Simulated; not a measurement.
Program: an electronic-structure code.

Input:

```yaml
crystal:
  lattice:
    - [6.887907, 0.0, 0.0]
    - [0.0, 9.642202, 0.0]
    - [0.0, 0.0, 17.87336]
  atoms:
    - { symbol: Ti, position: [0.68421998, 0.35242743, 0.44351464] }
    - { symbol: Ti, position: [0.1246257, 0.375, 0.0559492] }
    - { symbol: S, position: [0.1254246, 0.125, 0.0641057] }
    - { symbol: S, position: [0.47360043, 0.4360326, 0.52767936] }
    - { symbol: Cl, position: [0.05126315, 0.04926995, 0.33128533] }
    - { symbol: Cl, position: [0.37474663, 0.37483683, 0.14686828] }
    - { symbol: Ti, position: [0.28034328, 0.56676111, 0.44051516] }
    - { symbol: Ti, position: [0.1246257, 0.875, 0.0559492] }
    - { symbol: S, position: [0.1254246, 0.625, 0.0641057] }
    - { symbol: S, position: [0.11461436, 0.69971086, 0.52235879] }
    - { symbol: Cl, position: [0.12888453, 0.67069694, 0.33089913] }
    - { symbol: Cl, position: [0.37479143, 0.87519394, 0.14663636] }
    - { symbol: Ti, position: [0.79814009, 0.05184886, 0.40678349] }
    - { symbol: Ti, position: [0.6246257, 0.375, 0.0559492] }
    - { symbol: S, position: [0.6254246, 0.125, 0.0641057] }
    - { symbol: S, position: [1.03049027, 0.39816346, 0.42797934] }
    - { symbol: Cl, position: [0.55718797, 0.18976814, 0.35265636] }
    - { symbol: Cl, position: [0.87477404, 0.37468968, 0.14690203] }
    - { symbol: Ti, position: [0.89965143, 0.64625929, 0.42770271] }
    - { symbol: Ti, position: [0.6246257, 0.875, 0.0559492] }
    - { symbol: S, position: [0.6254246, 0.625, 0.0641057] }
    - { symbol: S, position: [0.69430508, 0.84112651, 0.44527657] }
    - { symbol: Cl, position: [0.59537681, 0.54410586, 0.35689388] }
    - { symbol: Cl, position: [0.87463731, 0.87503011, 0.14640735] }
    - { symbol: C, position: [0.93803208, 0.30421947, 0.50759895] }
    - { symbol: C, position: [0.85605961, 0.17311189, 0.49388471] }
    - { symbol: H, position: [0.97730024, 0.34850021, 0.56167063] }
    - { symbol: H, position: [0.79700608, 0.12071027, 0.54388376] }
basis:
  ecutwfc: 420.0
kpoints:
  mp_grid: { grid: [2, 1, 1] }
hamiltonian:
  xc: pbe
scf:
  occupations: { method: gaussian, width: 0.05 }
  lower_state_search: "off"
  max_iter: 88
neb:
  images: 5
  f_tol: 0.03
  initial_path: idpp
  max_iterations: 8
  constraints: [{ sites: [1, 2, 7, 8, 13, 14, 19, 20] }]
  final_atoms:
    - { symbol: Ti, position: [0.78034328, 0.56676111, 0.44051516] }
    - { symbol: Ti, position: [0.1246257, 0.375, 0.0559492] }
    - { symbol: S, position: [0.1254246, 0.125, 0.0641057] }
    - { symbol: S, position: [0.53049027, 0.39816346, 0.42797934] }
    - { symbol: Cl, position: [0.05718797, 0.18976814, 0.35265636] }
    - { symbol: Cl, position: [0.37477404, 0.37468968, 0.14690203] }
    - { symbol: Ti, position: [0.39965143, 0.64625929, 0.42770271] }
    - { symbol: Ti, position: [0.1246257, 0.875, 0.0559492] }
    - { symbol: S, position: [0.1254246, 0.625, 0.0641057] }
    - { symbol: S, position: [0.19430508, 0.84112651, 0.44527657] }
    - { symbol: Cl, position: [0.09537681, 0.54410586, 0.35689388] }
    - { symbol: Cl, position: [0.37463731, 0.87503011, 0.14640735] }
    - { symbol: Ti, position: [0.29814009, 0.05184886, 0.40678349] }
    - { symbol: Ti, position: [0.6246257, 0.375, 0.0559492] }
    - { symbol: S, position: [0.6254246, 0.125, 0.0641057] }
    - { symbol: S, position: [0.97360043, 0.4360326, 0.52767936] }
    - { symbol: Cl, position: [0.55126315, 0.04926995, 0.33128533] }
    - { symbol: Cl, position: [0.87474663, 0.37483683, 0.14686828] }
    - { symbol: Ti, position: [0.78034328, 0.56676111, 0.44051516] }
    - { symbol: Ti, position: [0.6246257, 0.875, 0.0559492] }
    - { symbol: S, position: [0.6254246, 0.625, 0.0641057] }
    - { symbol: S, position: [0.61461436, 0.69971086, 0.52235879] }
    - { symbol: Cl, position: [0.62888453, 0.67069694, 0.33089913] }
    - { symbol: Cl, position: [0.87479143, 0.87519394, 0.14663636] }
    - { symbol: C, position: [1.43803208, 0.30421947, 0.50759895] }
    - { symbol: C, position: [1.35605961, 0.17311189, 0.49388471] }
    - { symbol: H, position: [1.47730024, 0.34850021, 0.56167063] }
    - { symbol: H, position: [1.29700608, 0.12071027, 0.54388376] }
  order_check: true
  optimiser: cg
```

Run as:

```bash
$ dft run input.yaml --threads 2 --pin off --max-ram 5120MiB --backend cpu --events-out ev --progress --plain --runs-dir out
```

Task: What does the program answer?

Result: The program refused the input.

```
Error: YAML parse error: error: line 81 column 14: unknown variant `cg`, expected one of quadratic_models, fire, lbfgs
  --> <input>:81:14
   |
79 |     - { symbol: H, position: [1.29700608, 0.12071027, 0.54388376] }
80 |   order_check: true
81 |   optimiser: cg
   |              ^ unknown variant `cg`, expected one of quadratic_models, fire, lbfgs
82 | checkpoint: { write: ck, compress: false, write_wavefunctions: false, write_ev…
```

Run time: the PBE path search behind this (28 atoms in its input) lasted 0.02 s of wall time on 2 threads of Intel Xeon at 2.8 GHz (Skylake/Cascade Lake). The host was shared, so the time is rough. The program was a development build.
